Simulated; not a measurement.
**GaAs: a Ga vacancy**

Aim: put a Ga vacancy into a supercell of GaAs, relax it, and see where its spin, its levels and any extra charge sit.

Program: an electronic-structure code. Level of theory: DFT PBE, scalar-relativistic, plane waves, PAW. These are calculated values, not measurements.

**1. The starting structure**

It takes space group F-43m (No. 216, cubic). The conventional cell has a = 5.654 Å, b = 5.654 Å, c = 5.654 Å, α = 90.00°, β = 90.00°, γ = 90.00°. Ga (site symmetry -43m) is surrounded by 4 As at 2.45 Å. Around As (site symmetry -43m) lie 4 Ga at 2.45 Å.

Structure file:

```cif
data_structure
_symmetry_space_group_name_H-M 'F-43m'
_symmetry_Int_Tables_number 216
_cell_length_a 5.6537
_cell_length_b 5.6537
_cell_length_c 5.6537
_cell_angle_alpha 90.000
_cell_angle_beta 90.000
_cell_angle_gamma 90.000
_cell_volume 180.72
loop_
_atom_site_label
_atom_site_type_symbol
_atom_site_symmetry_multiplicity
_atom_site_Wyckoff_symbol
_atom_site_fract_x
_atom_site_fract_y
_atom_site_fract_z
_atom_site_occupancy
Ga1 Ga 4 a 0.00000 0.00000 0.00000 1
As1 As 4 c 0.25000 0.75000 0.75000 1
```

The runs take a perfect supercell of 54 atoms; the defect goes to fractional position (0.000, 0.000, 0.000).

**2. The perfect supercell**

input.yaml reads:

```yaml
crystal:
  lattice:
    - [0.0, 8.48055, 8.48055]
    - [8.48055, 0.0, 8.48055]
    - [8.48055, 8.48055, 0.0]
  atoms:
    - { symbol: Ga, position: [0.0, 0.0, 0.0] }
    - { symbol: Ga, position: [0.0, 0.0, 0.333333] }
    - { symbol: Ga, position: [0.0, 0.0, 0.666667] }
    - { symbol: Ga, position: [0.0, 0.333333, 0.0] }
    - { symbol: Ga, position: [0.0, 0.333333, 0.333333] }
    - { symbol: Ga, position: [0.0, 0.333333, 0.666667] }
    - { symbol: Ga, position: [0.0, 0.666667, 0.0] }
    - { symbol: Ga, position: [0.0, 0.666667, 0.333333] }
    - { symbol: Ga, position: [0.0, 0.666667, 0.666667] }
    - { symbol: Ga, position: [0.333333, 0.0, 0.0] }
    - { symbol: Ga, position: [0.333333, 0.0, 0.333333] }
    - { symbol: Ga, position: [0.333333, 0.0, 0.666667] }
    - { symbol: Ga, position: [0.333333, 0.333333, 0.0] }
    - { symbol: Ga, position: [0.333333, 0.333333, 0.333333] }
    - { symbol: Ga, position: [0.333333, 0.333333, 0.666667] }
    - { symbol: Ga, position: [0.333333, 0.666667, 0.0] }
    - { symbol: Ga, position: [0.333333, 0.666667, 0.333333] }
    - { symbol: Ga, position: [0.333333, 0.666667, 0.666667] }
    - { symbol: Ga, position: [0.666667, 0.0, 0.0] }
    - { symbol: Ga, position: [0.666667, 0.0, 0.333333] }
    - { symbol: Ga, position: [0.666667, 0.0, 0.666667] }
    - { symbol: Ga, position: [0.666667, 0.333333, 0.0] }
    - { symbol: Ga, position: [0.666667, 0.333333, 0.333333] }
    - { symbol: Ga, position: [0.666667, 0.333333, 0.666667] }
    - { symbol: Ga, position: [0.666667, 0.666667, 0.0] }
    - { symbol: Ga, position: [0.666667, 0.666667, 0.333333] }
    - { symbol: Ga, position: [0.666667, 0.666667, 0.666667] }
    - { symbol: As, position: [0.083333, 0.083333, 0.083333] }
    - { symbol: As, position: [0.083333, 0.083333, 0.416667] }
    - { symbol: As, position: [0.083333, 0.083333, 0.75] }
    - { symbol: As, position: [0.083333, 0.416667, 0.083333] }
    - { symbol: As, position: [0.083333, 0.416667, 0.416667] }
    - { symbol: As, position: [0.083333, 0.416667, 0.75] }
    - { symbol: As, position: [0.083333, 0.75, 0.083333] }
    - { symbol: As, position: [0.083333, 0.75, 0.416667] }
    - { symbol: As, position: [0.083333, 0.75, 0.75] }
    - { symbol: As, position: [0.416667, 0.083333, 0.083333] }
    - { symbol: As, position: [0.416667, 0.083333, 0.416667] }
    - { symbol: As, position: [0.416667, 0.083333, 0.75] }
    - { symbol: As, position: [0.416667, 0.416667, 0.083333] }
    - { symbol: As, position: [0.416667, 0.416667, 0.416667] }
    - { symbol: As, position: [0.416667, 0.416667, 0.75] }
    - { symbol: As, position: [0.416667, 0.75, 0.083333] }
    - { symbol: As, position: [0.416667, 0.75, 0.416667] }
    - { symbol: As, position: [0.416667, 0.75, 0.75] }
    - { symbol: As, position: [0.75, 0.083333, 0.083333] }
    - { symbol: As, position: [0.75, 0.083333, 0.416667] }
    - { symbol: As, position: [0.75, 0.083333, 0.75] }
    - { symbol: As, position: [0.75, 0.416667, 0.083333] }
    - { symbol: As, position: [0.75, 0.416667, 0.416667] }
    - { symbol: As, position: [0.75, 0.416667, 0.75] }
    - { symbol: As, position: [0.75, 0.75, 0.083333] }
    - { symbol: As, position: [0.75, 0.75, 0.416667] }
    - { symbol: As, position: [0.75, 0.75, 0.75] }
basis:
  ecutwfc: 420
  fft_grid_basis: typed
kpoints:
  mp_grid: { grid: [1, 1, 1] }
hamiltonian:
  xc: pbe
  pseudopotentials: { kind: paw }
scf:
  occupations: { method: gaussian, width: 0.05 }
output:
  forces: true
  stress: false
  eigenvalues: true
  bader: false
  write_density: true
  volumetric_format: npy
```

Command:

```
> dft run input.yaml --threads 8 --pin off --max-ram 16384MiB --backend cpu --events-out ev --progress --plain --runs-dir out
```

Standard output (excerpt; [...] marks lines left out):

```text
Warning: the atoms were moved onto the symmetric positions of the space group found under crystal.symmetry.tolerance 1.0e-5 (fractional; no operation is sought that the atoms, as they stand in a round, miss by more than twice it, and no atom is moved by as much as it), and the run uses [...]
Warning: RAYON_NUM_THREADS=8 ignored (pool sized by the plan → 8); use --threads N
[...]
Pseudopotentials: kind: paw
Pseudopotential: Ga, paw, valence charge 13, recommended cutoff 420 eV (normal), Ga.paw
Pseudopotential: As, paw, valence charge 15, recommended cutoff 420 eV (normal), As.paw
Functional definition: PBE
[...]
Crystal: 54 atoms, lattice volume = 1219.838 Å³
Basis set: ecut = 420 eV, 23829 PW (Γ), exchange–correlation on 162×162×162 points (8 copies of the dense FFT grid, shifted against one another)
[...]
k-points: 1
[...]
SCF iter   1: F=—  HF=-233260.003263 eV  |F-HF|=—  |Δ(HF+E_count)|=         —  Δρ=5.14e-3  dr2=3.65e-1  ethr=1.77e-3  ⟨swp⟩=5.0  Hψ=1490  notcnv=0  defer=27
[...]
SCF iter   9: F=-233259.910695 eV  HF=-233259.910695 eV  |F-HF|=5.26e-8  |Δ(HF+E_count)|=   3.62e-7  Δρ=2.11e-6  dr2=2.85e-8  ethr=1.32e-11  ⟨swp⟩=10.0  Hψ=1860  notcnv=0
[...]
SCF converged after 9 iterations
Free energy (F): -233259.910695 eV
[...]
E sigma→0 (E₀):  -233259.910695 eV
Fermi energy:    8.551590 eV
[...]
--- Forces (eV/Å), atoms counted from 1 ---
  atom   1  Ga    -0.00000000     0.00000000    -0.00000000
  atom   2  Ga    -0.00000000     0.00000000    -0.00000000
  atom   3  Ga    -0.00000000     0.00000000    -0.00000000
  atom   4  Ga    -0.00000000     0.00000000    -0.00000000
  atom   5  Ga    -0.00000000     0.00000000    -0.00000000
  atom   6  Ga    -0.00000000     0.00000000    -0.00000000
  atom   7  Ga    -0.00000000     0.00000000    -0.00000000
  atom   8  Ga    -0.00000000     0.00000000    -0.00000000
[...]
--- Band table (eV) ---
[...]
```

Wall time 9.1 s (8 threads of AMD EPYC 7R43 (Zen 3), shared host); peak memory 1.9 GiB.

**3. Relaxing the defect cell**

Atoms within 3.2 Å of the site are nudged at random by about 0.03 Å and given small starting moments, so that symmetry and spin can break.

Changes to input.yaml since step 2:

```diff
@@ -6,3 +6,2 @@
   atoms:
-    - { symbol: Ga, position: [0.0, 0.0, 0.0] }
     - { symbol: Ga, position: [0.0, 0.0, 0.333333] }
@@ -33,5 +32,5 @@
     - { symbol: Ga, position: [0.666667, 0.666667, 0.666667] }
-    - { symbol: As, position: [0.083333, 0.083333, 0.083333] }
+    - { symbol: As, position: [0.0797823116, 0.0847659863, 0.0848645815], spin: 0.5 }
     - { symbol: As, position: [0.083333, 0.083333, 0.416667] }
-    - { symbol: As, position: [0.083333, 0.083333, 0.75] }
+    - { symbol: As, position: [0.0769318356, 0.0846334274, 0.7523461798], spin: 0.5 }
     - { symbol: As, position: [0.083333, 0.416667, 0.083333] }
@@ -39,3 +38,3 @@
     - { symbol: As, position: [0.083333, 0.416667, 0.75] }
-    - { symbol: As, position: [0.083333, 0.75, 0.083333] }
+    - { symbol: As, position: [0.0847610976, 0.7491745745, 0.0815545341], spin: 0.5 }
     - { symbol: As, position: [0.083333, 0.75, 0.416667] }
@@ -51,3 +50,3 @@
     - { symbol: As, position: [0.416667, 0.75, 0.75] }
-    - { symbol: As, position: [0.75, 0.083333, 0.083333] }
+    - { symbol: As, position: [0.7494720187, 0.084327152, 0.0795784769], spin: 0.5 }
     - { symbol: As, position: [0.75, 0.083333, 0.416667] }
@@ -60,2 +59,4 @@
     - { symbol: As, position: [0.75, 0.75, 0.75] }
+magnetization:
+  spin_polarized: true
 basis:
@@ -73,5 +74,10 @@
   stress: false
-  eigenvalues: true
+  eigenvalues: false
   bader: false
-  write_density: true
+  write_density: false
   volumetric_format: npy
+  populations: true
+relax:
+  adjacent_minimum: "off"
+  max_steps: 30
+  f_tol: 0.05
```

Command:

```
> dft run input.yaml --threads 8 --pin off --max-ram 16384MiB --backend cpu --events-out ev --progress --plain --runs-dir out
```

Standard output (excerpt; [...] marks lines left out):

```text
settings of this run that can trade accuracy for cost: output.eigenvalues: false. Do not mix this run's numbers with those of runs without the same settings; the input reference describes each key
Warning: RAYON_NUM_THREADS=8 ignored (pool sized by the plan → 8); use --threads N
[...]
[... 2 set-up lines as earlier in the session ...]
[...]
    44     As     15.0640     0.3907
    45     As     15.0628     0.0312
    46     As     15.0628     0.0309
    47     As     15.0629     0.0309
    48     As     15.0653     0.0272
    49     As     15.0628     0.0309
    50     As     15.0628     0.0310
    51     As     15.0628     0.0312
    52     As     15.0629     0.0177
  spilling = 0.001458 (of n_electrons = 743.000000)
settings of this run that can trade accuracy for cost: output.eigenvalues: false. Do not mix this run's numbers with those of runs without the same settings; the input reference describes each key
```

It took 46 s on 8 threads of AMD EPYC 7R43 (Zen 3), shared host; peak memory 3.1 GiB.

```
step  energy from step 1 (eV)  largest force component (eV/Å)
   1                    0.000                           0.488
   2                   -0.152                           0.105
   3                   -0.163                           0.026
```

(Part 1 of 4 ends here.)
